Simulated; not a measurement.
# YIr2: candidate structures, part 3 of 4

Aim: relax 2 candidate structures of YIr2 by the same steps and rank them by energy.

DFT PBE, scalar-relativistic, plane waves, PAW. Earlier steps stand in the parts before.

## Step 7: Coarse relaxation (candidate B)

The input, input.yaml:

```yaml
crystal:
  lattice:
    - [1.730379529, 0.9990350869, 5.226188831]
    - [-1.730379529, 0.9990350869, 5.226188831]
    - [0.0, -1.9980701738, 5.226188831]
  atoms:
    - { symbol: "Y", position: [0.0, 0.0, 0.0] }
    - { symbol: Ir, position: [0.75, 0.75, 0.75] }
    - { symbol: Ir, position: [0.25, 0.25, 0.25] }
basis:
  ecutwfc: 420
kpoints:
  mp_grid: { grid: [6, 6, 6] }
hamiltonian:
  xc: pbe
scf:
  occupations: { method: gaussian, width: 0.1 }
  lower_state_search: "off"
output:
  forces: true
  stress: true
  eigenvalues: true
relax:
  adjacent_minimum: "off"
  f_tol: 0.04
  max_steps: 70
  cell: { stress_tol: 0.4 }
```

Started as:

```bash
> dft run input.yaml --threads 1 --pin off --max-ram 2560MiB --backend cpu --events-out ev --progress --plain --runs-dir out
```

Log:

```text
Warning: RAYON_NUM_THREADS=1 ignored (pool sized by the plan → 1); use --threads N
basis.fft_grid_basis auto: the FFT boxes are laid along the combinations [[1, 0, -1], [0, 1, -1], [0, 0, 1]] of the cell's own vectors, 3.461, 3.461 and 5.595 Å long. The dense box has 24×24×40 points. Along the cell's own vectors, as sized, it would have 40×40×40, 2.78 times as many. Of the 12 symmetry operations that the crystal satisfies within crystal.symmetry.tolerance (time reversal apart; of a slab, those that keep its plane) the dense box along the cell's own vectors carries 12, and the one as laid loses 8 of those. basis.fft_grid_basis: typed keeps the cell's own vectors: state it where this run's energies or levels are differenced outside the engine with another run's, or held beside a run that keeps those vectors.
Engine: dft, x86_64-unknown-linux-gnu
Pseudopotentials: kind: paw
Pseudopotential: Y, paw, valence charge 11, recommended cutoff 420 eV (normal), Y.paw
Pseudopotential: Ir, paw, valence charge 17, recommended cutoff 420 eV (normal), Ir.paw
Functional definition: PBE
  parameter kappa = 0.804
  parameter beta = 0.06672455060314922
  exchange = pbe_x(kappa = kappa, mu = beta*pi^2/3)
  correlation = pbe_c(beta = beta)
Crystal: 3 atoms, lattice volume = 54.207 Å³
Basis set: ecut = 420 eV, 1043 PW (Γ), FFT grids on a1−a3, a2−a3, a3, exchange–correlation on 48×48×80 points (8 copies of the dense FFT grid, shifted against one another)
Bands: 27, of which v1, the nominal top of the filled ones, is band 23 counted from 1 (22 counted from 0)
Symmetry: 12 space group operations
Space group: R-3m (ITA 166), of the structure as read, at distance tolerance 3.8e-5 Å
k-points: 32 of 216
Non-local potential: Y, projectors of the file, l = 0: 3, l = 1: 2, l = 2: 2, l = 3: 1
Non-local potential: Ir, projectors of the file, l = 0: 3, l = 1: 2, l = 2: 2, l = 3: 1
PAW form: soft (Blöchl's): semilocal exchange-correlation on the pseudo side does not see the compensation charge
PAW one-centre angular grid: Y, 590 points (default); XC on 64 Gauss nodes
PAW one-centre angular grid: Ir, 590 points (default); XC on 64 Gauss nodes
Initial density: superposition of atomic densities (neutral atoms: chi_scale 0, normalization atom), corrected by the library's trained network
Initial wavefunctions: pseudopotential atomic-orbital guess
Functional: x = pbe(κ = 0.804, μ = 0.2195149727645171), c = pbe(β = 0.06672455060314922)
SCF iter   1: F=—  HF=-27712.433799 eV  |F-HF|=—  |Δ(HF+E_count)|=         —  Δρ=1.55e-2  dr2=7.83e-2  ethr=1.77e-3  ⟨swp⟩=5.2  Hψ=3351  notcnv=0
preconditioner: auto → Kerker (q_TF=auto, 2.645 Å⁻¹)  [metal: Δε(μ)=0.027 eV  Ē_g=9.499 eV  σ=0.100 eV  W_gap=0.15  n_scr=22 (ndim 8)  ℏωp=26.2 eV  f_vac=0.000  D(μ)=4.01/eV (n_scr^D=42)]
SCF iter   2: F=—  HF=-27712.425814 eV  |F-HF|=—  |Δ(HF+E_count)|=   7.98e-3  Δρ=8.19e-3  dr2=2.24e-2  ethr=1.74e-4  ⟨swp⟩=1.0  Hψ=1120  notcnv=0
SCF iter   3: F=—  HF=-27712.422219 eV  |F-HF|=—  |Δ(HF+E_count)|=   3.59e-3  Δρ=8.15e-4  dr2=2.93e-4  ethr=4.97e-5  ⟨swp⟩=2.2  Hψ=1165  notcnv=0
SCF iter   4: F=—  HF=-27712.422240 eV  |F-HF|=—  |Δ(HF+E_count)|=   2.06e-5  Δρ=1.82e-4  dr2=1.87e-5  ethr=6.51e-7  ⟨swp⟩=2.1  Hψ=1261  notcnv=0
SCF iter   5: F=—  HF=-27712.422235 eV  |F-HF|=—  |Δ(HF+E_count)|=   4.81e-6  Δρ=5.09e-5  dr2=1.65e-6  ethr=4.15e-8  ⟨swp⟩=2.3  Hψ=1118  notcnv=0
SCF iter   6: F=—  HF=-27712.422235 eV  |F-HF|=—  |Δ(HF+E_count)|=   2.08e-7  Δρ=1.44e-5  dr2=1.46e-7  ethr=3.66e-9  ⟨swp⟩=1.8  Hψ=1084  notcnv=0
SCF iter   7: F=-27712.422235 eV  HF=-27712.422235 eV  |F-HF|=1.99e-9  |Δ(HF+E_count)|=   6.76e-8  Δρ=4.03e-6  dr2=1.35e-8  ethr=2.22e-10  ⟨swp⟩=4.4  Hψ=2857  notcnv=0
SCF 1 converged in 7 iterations: F = -27712.422235 eV  dr2 = 1.35e-8
relax step   1: F+E_penalty+E_count = -27712.42223499 eV  Δ(F+E_penalty+E_count) = +0.000e0 eV  max|allowed force component| = 8.095e0 eV/Å  Δτ_max = 0.0000 Å  P = +46.347 GPa  Ω = 54.207 Å³  (7 SCF iters, dr2 threshold 1.00e-7 eV, accepted)
Crystal: 3 atoms, lattice volume = 57.743 Å³
Basis set: ecut = 420 eV, 1109 PW (Γ), FFT grids on a1−a3, a2−a3, a3, exchange–correlation on 48×48×80 points (8 copies of the dense FFT grid, shifted against one another)
Initial density: handed on by an earlier stage of this run
Initial wavefunctions: those handed on with the density
iter 1 solved again at ethr=2.28e-3 eV; its pass at ethr=3.10e-3 eV (dr2=1.03e0 eV) is discarded
SCF iter   1: F=—  HF=-27715.870263 eV  |F-HF|=—  |Δ(HF+E_count)|=         —  Δρ=2.35e-2  dr2=1.04e0  ethr=2.28e-3  ⟨swp⟩=1.0  Hψ=4362  notcnv=0
preconditioner: auto → Kerker (q_TF=auto, 2.617 Å⁻¹)  [metal: Δε(μ)=0.019 eV  Ē_g=8.979 eV  σ=0.100 eV  W_gap=0.11  n_scr=22 (ndim 8)  ℏωp=25.4 eV  f_vac=0.000  D(μ)=4.27/eV (n_scr^D=42)]
SCF iter   2: F=—  HF=-27715.755751 eV  |F-HF|=—  |Δ(HF+E_count)|=   1.15e-1  Δρ=1.32e-2  dr2=3.74e-1  ethr=2.28e-3  ⟨swp⟩=1.0  Hψ=864  notcnv=0
SCF iter   3: F=—  HF=-27715.690539 eV  |F-HF|=—  |Δ(HF+E_count)|=   6.52e-2  Δρ=2.51e-3  dr2=3.98e-3  ethr=8.31e-4  ⟨swp⟩=2.0  Hψ=1334  notcnv=0
SCF iter   4: F=—  HF=-27715.690023 eV  |F-HF|=—  |Δ(HF+E_count)|=   5.16e-4  Δρ=5.22e-4  dr2=4.06e-4  ethr=8.84e-6  ⟨swp⟩=2.7  Hψ=1708  notcnv=0
SCF iter   5: F=—  HF=-27715.690009 eV  |F-HF|=—  |Δ(HF+E_count)|=   1.43e-5  Δρ=1.82e-4  dr2=2.55e-5  ethr=9.03e-7  ⟨swp⟩=2.0  Hψ=1185  notcnv=0
SCF iter   6: F=—  HF=-27715.690009 eV  |F-HF|=—  |Δ(HF+E_count)|=   4.34e-8  Δρ=5.40e-5  dr2=2.10e-6  ethr=5.67e-8  ⟨swp⟩=2.3  Hψ=1034  notcnv=0
SCF iter   7: F=-27715.690009 eV  HF=-27715.690009 eV  |F-HF|=1.85e-8  |Δ(HF+E_count)|=   7.15e-7  Δρ=1.13e-5  dr2=6.88e-8  ethr=6.67e-10  ⟨swp⟩=5.1  Hψ=3347  notcnv=0
SCF 2 converged in 7 iterations: F = -27715.690009 eV  dr2 = 6.88e-8
relax step   2: F+E_penalty+E_count = -27715.69000933 eV  Δ(F+E_penalty+E_count) = -3.268e0 eV  max|allowed force component| = 5.374e0 eV/Å  Δτ_max = 0.1949 Å  P = +15.052 GPa  Ω = 57.743 Å³  energy of the carried Pulay correction = -9.230e-4 eV  (7 SCF iters, dr2 threshold 3.00e-7 eV, accepted)
Crystal: 3 atoms, lattice volume = 57.595 Å³
Basis set: ecut = 420 eV, 1097 PW (Γ), FFT grids on a1−a3, a2−a3, a3, exchange–correlation on 48×48×80 points (8 copies of the dense FFT grid, shifted against one another)
iter 1 solved again at ethr=7.96e-4 eV; its pass at ethr=3.10e-3 eV (dr2=3.58e-1 eV) is discarded
SCF iter   1: F=—  HF=-27717.537247 eV  |F-HF|=—  |Δ(HF+E_count)|=         —  Δρ=1.95e-2  dr2=3.60e-1  ethr=7.96e-4  ⟨swp⟩=1.0  Hψ=4332  notcnv=0
preconditioner: auto → Kerker (q_TF=auto, 2.618 Å⁻¹)  [metal: Δε(μ)=0.017 eV  Ē_g=8.950 eV  σ=0.100 eV  W_gap=0.10  n_scr=22 (ndim 8)  ℏωp=25.4 eV  f_vac=0.000  D(μ)=5.41/eV (n_scr^D=60)]
SCF iter   2: F=—  HF=-27717.499200 eV  |F-HF|=—  |Δ(HF+E_count)|=   3.80e-2  Δρ=1.07e-2  dr2=1.36e-1  ethr=7.96e-4  ⟨swp⟩=1.0  Hψ=864  notcnv=0
SCF iter   3: F=—  HF=-27717.476286 eV  |F-HF|=—  |Δ(HF+E_count)|=   2.29e-2  Δρ=1.68e-3  dr2=1.78e-3  ethr=3.02e-4  ⟨swp⟩=2.1  Hψ=1267  notcnv=0
SCF iter   4: F=—  HF=-27717.476030 eV  |F-HF|=—  |Δ(HF+E_count)|=   2.56e-4  Δρ=2.93e-4  dr2=6.49e-5  ethr=3.95e-6  ⟨swp⟩=2.4  Hψ=1310  notcnv=0
SCF iter   5: F=—  HF=-27717.476028 eV  |F-HF|=—  |Δ(HF+E_count)|=   1.40e-6  Δρ=7.70e-5  dr2=3.78e-6  ethr=1.44e-7  ⟨swp⟩=2.7  Hψ=1247  notcnv=0
SCF iter   6: F=—  HF=-27717.476029 eV  |F-HF|=—  |Δ(HF+E_count)|=   9.08e-7  Δρ=2.30e-5  dr2=3.86e-7  ethr=6.67e-10  ⟨swp⟩=5.6  Hψ=3409  notcnv=0
SCF iter   7: F=-27717.476029 eV  HF=-27717.476029 eV  |F-HF|=3.30e-9  |Δ(HF+E_count)|=   7.25e-8  Δρ=5.16e-6  dr2=1.81e-8  ethr=6.67e-10  ⟨swp⟩=4.0  Hψ=2716  notcnv=0
SCF 3 converged in 7 iterations: F = -27717.476029 eV  dr2 = 1.81e-8
relax step   3: F+E_penalty+E_count = -27717.47602916 eV  Δ(F+E_penalty+E_count) = -1.786e0 eV  max|allowed force component| = 3.464e0 eV/Å  Δτ_max = 0.1947 Å  P = +7.571 GPa  Ω = 57.595 Å³  energy of the carried Pulay correction = -8.857e-4 eV  (7 SCF iters, dr2 threshold 3.00e-7 eV, accepted)
[... from here on, the SCF cycles and remarks between the steps are left out ...]
relax step   4: F+E_penalty+E_count = -27718.35066268 eV  Δ(F+E_penalty+E_count) = -8.746e-1 eV  max|allowed force component| = 3.005e-1 eV/Å  Δτ_max = 0.1949 Å  P = +11.540 GPa  Ω = 57.568 Å³  energy of the carried Pulay correction = -8.788e-4 eV  (6 SCF iters, dr2 threshold 3.00e-7 eV, accepted)
relax step   5: F+E_penalty+E_count = -27718.52617683 eV  Δ(F+E_penalty+E_count) = -1.755e-1 eV  max|allowed force component| = 3.266e-1 eV/Å  Δτ_max = 0.0214 Å  P = +1.965 GPa  Ω = 61.044 Å³  energy of the carried Pulay correction = -1.734e-3 eV  (7 SCF iters, dr2 threshold 3.00e-7 eV, accepted)
relax step   6: F+E_penalty+E_count = -27718.54308208 eV  Δ(F+E_penalty+E_count) = -1.691e-2 eV  max|allowed force component| = 5.049e-3 eV/Å  Δτ_max = 0.0307 Å  P = +0.816 GPa  Ω = 62.214 Å³  energy of the carried Pulay correction = -2.010e-3 eV  (6 SCF iters, dr2 threshold 3.00e-7 eV, accepted)
relax step   7: F+E_penalty+E_count = -27718.55745659 eV  Δ(F+E_penalty+E_count) = -1.437e-2 eV  max|allowed force component| = 8.899e-2 eV/Å  Δτ_max = 0.0078 Å  P = +0.526 GPa  Ω = 62.702 Å³  energy of the carried Pulay correction = -2.124e-3 eV  (6 SCF iters, dr2 threshold 3.00e-7 eV, accepted)
relax step   8: F+E_penalty+E_count = -27718.58028418 eV  Δ(F+E_penalty+E_count) = -2.283e-2 eV  max|allowed force component| = 1.214e-1 eV/Å  Δτ_max = 0.0142 Å  P = +0.726 GPa  Ω = 63.184 Å³  energy of the carried Pulay correction = -2.235e-3 eV  (6 SCF iters, dr2 threshold 3.00e-7 eV, accepted)
relax step   9: F+E_penalty+E_count = -27718.79131865 eV  Δ(F+E_penalty+E_count) = -2.110e-1 eV  max|allowed force component| = 8.087e-1 eV/Å  Δτ_max = 0.0656 Å  P = +0.657 GPa  Ω = 65.326 Å³  energy of the carried Pulay correction = -2.720e-3 eV  (6 SCF iters, dr2 threshold 3.00e-7 eV, accepted)
relax step  10: F+E_penalty+E_count = -27719.32465141 eV  Δ(F+E_penalty+E_count) = -5.333e-1 eV  max|allowed force component| = 9.436e-1 eV/Å  Δτ_max = 0.1225 Å  P = -0.300 GPa  Ω = 68.194 Å³  energy of the carried Pulay correction = -3.342e-3 eV  (7 SCF iters, dr2 threshold 3.00e-7 eV, accepted)
relax step  11: F+E_penalty+E_count = -27719.34892827 eV  Δ(F+E_penalty+E_count) = -2.428e-2 eV  max|allowed force component| = 1.511e0 eV/Å  Δτ_max = 0.1535 Å  P = +2.377 GPa  Ω = 69.891 Å³  energy of the carried Pulay correction = -3.696e-3 eV  (7 SCF iters, dr2 threshold 3.00e-7 eV, accepted)
relax step  12: F+E_penalty+E_count = -27719.46031751 eV  Δ(F+E_penalty+E_count) = -1.114e-1 eV  max|allowed force component| = 3.106e-1 eV/Å  Δτ_max = 0.0921 Å  P = -1.788 GPa  Ω = 69.718 Å³  energy of the carried Pulay correction = -3.661e-3 eV  (7 SCF iters, dr2 threshold 3.00e-7 eV, accepted)
relax step  13: F+E_penalty+E_count = -27719.46581651 eV  Δ(F+E_penalty+E_count) = -5.499e-3 eV  max|allowed force component| = 1.159e-2 eV/Å  Δτ_max = 0.0082 Å  P = +0.882 GPa  Ω = 68.846 Å³  energy of the carried Pulay correction = -3.479e-3 eV  (6 SCF iters, dr2 threshold 3.00e-7 eV, accepted)
relax step  14: F+E_penalty+E_count = -27719.46851583 eV  Δ(F+E_penalty+E_count) = -2.699e-3 eV  max|allowed force component| = 6.669e-3 eV/Å  Δτ_max = 0.0040 Å  P = -0.128 GPa  Ω = 69.317 Å³  energy of the carried Pulay correction = -3.578e-3 eV  (6 SCF iters, dr2 threshold 3.00e-7 eV, accepted)
relax step  15: F+E_penalty+E_count = -27719.52315137 eV  Δ(F+E_penalty+E_count) = -5.464e-2 eV  max|allowed force component| = 1.261e-2 eV/Å  Δτ_max = 0.0000 Å  P = +1.400 GPa  Ω = 69.317 Å³  stress off target by 2.09e0 GPa  SCF on the basis re-selected at this cell (its energy is not comparable with the rows above)  (6 SCF iters)
relax step  16: F+E_penalty+E_count = -27719.53102686 eV  Δ(F+E_penalty+E_count) = -7.875e-3 eV  max|allowed force component| = 1.217e-2 eV/Å  Δτ_max = 0.0078 Å  P = +0.475 GPa  Ω = 69.946 Å³  energy of the carried Pulay correction = -1.845e-4 eV  (6 SCF iters, dr2 threshold 3.00e-7 eV, accepted)
relax step  17: F+E_penalty+E_count = -27719.53141146 eV  Δ(F+E_penalty+E_count) = -3.846e-4 eV  max|allowed force component| = 1.129e-3 eV/Å  Δτ_max = 0.0021 Å  P = -0.042 GPa  Ω = 70.264 Å³  energy of the carried Pulay correction = -2.701e-4 eV  (6 SCF iters, dr2 threshold 3.00e-7 eV, accepted)
iter 1 solved again at ethr=1.40e-7 eV; its pass at ethr=3.10e-3 eV (dr2=6.28e-5 eV) is discarded
SCF iter   1: F=—  HF=-27719.531574 eV  |F-HF|=—  |Δ(HF+E_count)|=         —  Δρ=1.25e-4  dr2=3.74e-7  ethr=1.40e-7  ⟨swp⟩=3.1  Hψ=5436  notcnv=0
preconditioner: auto → Kerker (q_TF=auto, 2.533 Å⁻¹)  [metal: Δε(μ)=0.022 eV  Ē_g=9.157 eV  σ=0.100 eV  W_gap=0.12  n_scr=22 (ndim 8)  ℏωp=23.0 eV  f_vac=0.000  D(μ)=3.56/eV (n_scr^D=28)]
SCF iter   2: F=—  HF=-27719.531626 eV  |F-HF|=—  |Δ(HF+E_count)|=   5.18e-5  Δρ=6.32e-5  dr2=9.61e-8  ethr=8.30e-10  ⟨swp⟩=2.2  Hψ=1368  notcnv=0
iter 3 did not close the SCF: its close was put off for the readings that it lacked (scf_convergence_deferred on its scf_iter line)
SCF iter   3: F=-27719.531646 eV  HF=-27719.531646 eV  |F-HF|=4.65e-9  |Δ(HF+E_count)|=   2.01e-5  Δρ=1.44e-6  dr2=9.85e-10  ethr=2.14e-10  ⟨swp⟩=2.7  Hψ=1369  notcnv=0
iter 4 did not close the SCF: its close was put off for the readings that it lacked (scf_convergence_deferred on its scf_iter line)
SCF iter   4: F=-27719.531646 eV  HF=-27719.531646 eV  |F-HF|=4.73e-11  |Δ(HF+E_count)|=   4.84e-9  Δρ=4.93e-7  dr2=3.09e-10  ethr=2.19e-12  ⟨swp⟩=1.5  Hψ=1022  notcnv=0
iter 5 did not close the SCF: its close was put off for the readings that it lacked (scf_convergence_deferred on its scf_iter line)
SCF iter   5: F=-27719.531646 eV  HF=-27719.531646 eV  |F-HF|=0.00e0  |Δ(HF+E_count)|=  7.28e-12  Δρ=1.41e-7  dr2=2.89e-11  ethr=1.00e-12  ⟨swp⟩=1.5  Hψ=890  notcnv=0
SCF iter   6: F=-27719.531646 eV  HF=-27719.531646 eV  |F-HF|=1.09e-11  |Δ(HF+E_count)|=  7.28e-12  Δρ=2.22e-8  dr2=9.71e-13  ethr=1.00e-12  ⟨swp⟩=2.0  Hψ=2128  notcnv=0
SCF 18 converged in 6 iterations: F = -27719.531646 eV  dr2 = 9.71e-13
relax step  18: F+E_penalty+E_count = -27719.53164576 eV  Δ(F+E_penalty+E_count) = -2.343e-4 eV  max|allowed force component| = 1.215e-3 eV/Å  Δτ_max = 0.0000 Å  P = -0.053 GPa  Ω = 70.264 Å³  stress off target by 7.08e-2 GPa  SCF on the basis re-selected at this cell (its energy is not comparable with the rows above)  (6 SCF iters)
basis re-selected at this cell: Δ(F+E_penalty+E_count) = -2.343e-4 eV, ΔP = -0.010 GPa vs the last step (what re-selecting the basis moved, of the pressure what is left beyond the Pulay correction that the steps carried, after the strain that the cell walked since its last selection, with what the two solves' SCF thresholds leave and, on support functions, any second-order correction that the steps lacked; it is no measure of the basis error at this ecutwfc). This SCF's stress stands 7.08e-2 GPa from its target on what of the cell is left free (relax.cell.stress_tol is 4.00e-1 GPa) and its largest allowed force component is 1.22e-3 eV/Å (relax.f_tol is 4.00e-2 eV/Å): within both
SCF converged after 6 iterations
Free energy (F): -27719.531646 eV
Harris-Foulkes:  -27719.531646 eV  (|F-HF|=1.09e-11)
Internal energy: -27719.513862 eV  (E = F + TS)
E sigma→0 (E₀):  -27719.522754 eV
Entropy (-TS):   -0.017784 eV (-5.928 meV/atom)
Fermi energy:    14.028939 eV
--- Per-component energies (eV) ---
  E_band       = -620.008450
  E_kinetic    = 1546.741648
  E_local      = -4759.999469  (includes V_loc(G=0)·N_el)
  E_nonlocal   = 198.613369
  E_hartree    = 1854.470828
  E_xc         = -706.754020
  E_vxc        = -795.728006  (∫ρ·V_xc dr)
  E_paw        = -21273.076258  (= ΣΔE_a)
  E_vpaw       = -518.577735  (= ΣTr[D̂ρ^β])
  E_aug_tail   = 0.000132  (compensation charges beyond the density's cutoff)
  E_ewald      = -4579.510093
  E_smearing   = -0.017784  (= −TS)
  E_closure    = 0.000000  (closes the sum)
  Σ components = -27719.531646   (vs F -27719.531646, Δ=0.00e0)
--- Forces (eV/Å), atoms counted from 1 ---
  atom   1  Y      0.00000000    -0.00000000     0.00000000
  atom   2  Ir     0.00000000    -0.00000000     0.00121535
  atom   3  Ir    -0.00000000     0.00000000    -0.00121535
  max |Σ_I F_I| component: 4.63e-18 eV/Å
--- Stress (GPa, compression-positive) ---
       -0.070844       0.000000       0.000000
        0.000000      -0.070844      -0.000000
        0.000000      -0.000000      -0.016671
  P = ⅓ Tr σ = -0.0528 GPa (-0.528 kbar)
--- Band table (eV; the first three rows and the last of 32) ---
  k-point 0: bands = ["-78.3689", "-78.2318", "-35.6592", "-35.6592", "-35.0173", "-34.9952", "-34.9515", "-34.9515", "-28.6703", "-8.6781", "-8.6137", "-8.6137", "6.5507", "9.5279", "9.5279", "9.6598", "9.6598", "10.4785", "11.2708", "12.8657", "12.8657", "13.2977", "13.2977", "13.7806", "15.0400", "16.6637", "16.6637"]
  k-point 1: bands = ["-78.3608", "-78.2399", "-35.6754", "-35.6393", "-35.0860", "-35.0018", "-34.9345", "-34.8970", "-28.6677", "-8.6766", "-8.6472", "-8.6221", "6.9887", "9.0226", "9.2925", "9.9232", "10.1826", "10.5221", "11.2326", "12.4374", "12.4382", "13.6593", "13.6744", "14.0068", "14.6206", "16.4563", "16.7871"]
  k-point 2: bands = ["-78.3400", "-78.2608", "-35.7057", "-35.5887", "-35.2028", "-34.9666", "-34.9026", "-34.8681", "-28.6624", "-8.7143", "-8.6724", "-8.6389", "8.0338", "8.7622", "9.3287", "9.8624", "10.0305", "10.5295", "11.3336", "12.1567", "12.3831", "13.9507", "13.9701", "14.1410", "14.9380", "16.1687", "16.4931"]
  k-point 31: bands = ["-78.3689", "-78.2318", "-35.6592", "-35.6592", "-35.0192", "-34.9950", "-34.9515", "-34.9515", "-28.6651", "-8.7177", "-8.6099", "-8.6099", "7.3536", "9.2398", "9.2398", "9.7728", "9.7728", "10.3531", "10.6163", "11.7680", "12.3988", "12.3988", "13.9147", "13.9147", "16.6790", "16.6790", "18.0974"]
--- Relaxed structure (16 steps of the walk, 16 accepted, 2 SCFs on fresh bases) ---
  F+E_penalty+E_count = -27719.53164576 eV   max|allowed force component| = 1.215e-3 eV/Å   (the final SCF, on the basis selected at the relaxed cell)
  cell:  # Å, volume = 70.2641 Å³
    - [2.015443117687291, 1.1636166265331365, 4.993461177318568]
    - [-2.015443117687291, 1.1636166265331365, 4.993461177318568]
    - [-2.065406037911112e-33, -2.327233253066273, 4.993461177318568]
  atoms:
    - { symbol: Y, position: [-2.212859800353973e-19, -2.2128598003539297e-19, -2.2128598003539673e-19] }
    - { symbol: Ir, position: [0.8093299151721169, 0.8093299151721169, 0.809329915172117] }
    - { symbol: Ir, position: [0.19067008482788325, 0.19067008482788325, 0.19067008482788322] }
```

Run time: 23 s. Hardware: 1 thread of Intel Xeon 6975P-C (Granite Rapids), shared host; peak memory 0.41 GiB.

Step by step:

| step | E - E(step 1) (eV/cell) | largest force component (eV/Å) | pressure (GPa) | volume (Å³) |
| --- | --- | --- | --- | --- |
| 1 | 0.0000 | 8.0954 | 46.35 | 54.21 |
| 2 | -3.2678 | 5.3737 | 15.05 | 57.74 |
| 3 | -5.0538 | 3.4641 | 7.57 | 57.60 |
| 4 | -5.9284 | 0.3005 | 11.54 | 57.57 |
| 5 | -6.1039 | 0.3266 | 1.97 | 61.04 |
| 6 | -6.1208 | 0.0050 | 0.82 | 62.21 |
| 7 | -6.1352 | 0.0890 | 0.53 | 62.70 |
| 8 | -6.1580 | 0.1214 | 0.73 | 63.18 |
| 9 | -6.3691 | 0.8087 | 0.66 | 65.33 |
| 10 | -6.9024 | 0.9436 | -0.30 | 68.19 |
| 11 | -6.9267 | 1.5113 | 2.38 | 69.89 |
| 12 | -7.0381 | 0.3106 | -1.79 | 69.72 |
| 13 | -7.0436 | 0.0116 | 0.88 | 68.85 |
| 14 | -7.0463 | 0.0067 | -0.13 | 69.32 |
| 15 | -7.1009 | 0.0126 | 1.40 | 69.32 |
| 16 | -7.1088 | 0.0122 | 0.48 | 69.95 |
| 17 | -7.1092 | 0.0011 | -0.04 | 70.26 |
| 18 | -7.1094 | 0.0012 | -0.05 | 70.26 |

Step 1 is the start. Steps 15, 18 each repeat the geometry before them on a plane-wave basis chosen anew, so the energy can jump there without any move.

Lengths and angles in the start's conventional setting:

|  | before | after | change |
| --- | --- | --- | --- |
| a (Å) | 3.461 | 4.031 | +16.5 % |
| b (Å) | 3.461 | 4.031 | +16.5 % |
| c (Å) | 15.679 | 14.980 | -4.5 % |
| volume (Å³/atom) | 18.07 | 23.42 | +29.6 % |
| shortest distance (Å) | 2.387 | 2.436 | +2.0 % |
| space group (0.01 Å) | R-3m | R-3m | same |

The run keeps the 12 symmetry operations of the start, so it could not have lowered the symmetry.

(Part 3 of 4 ends here.)
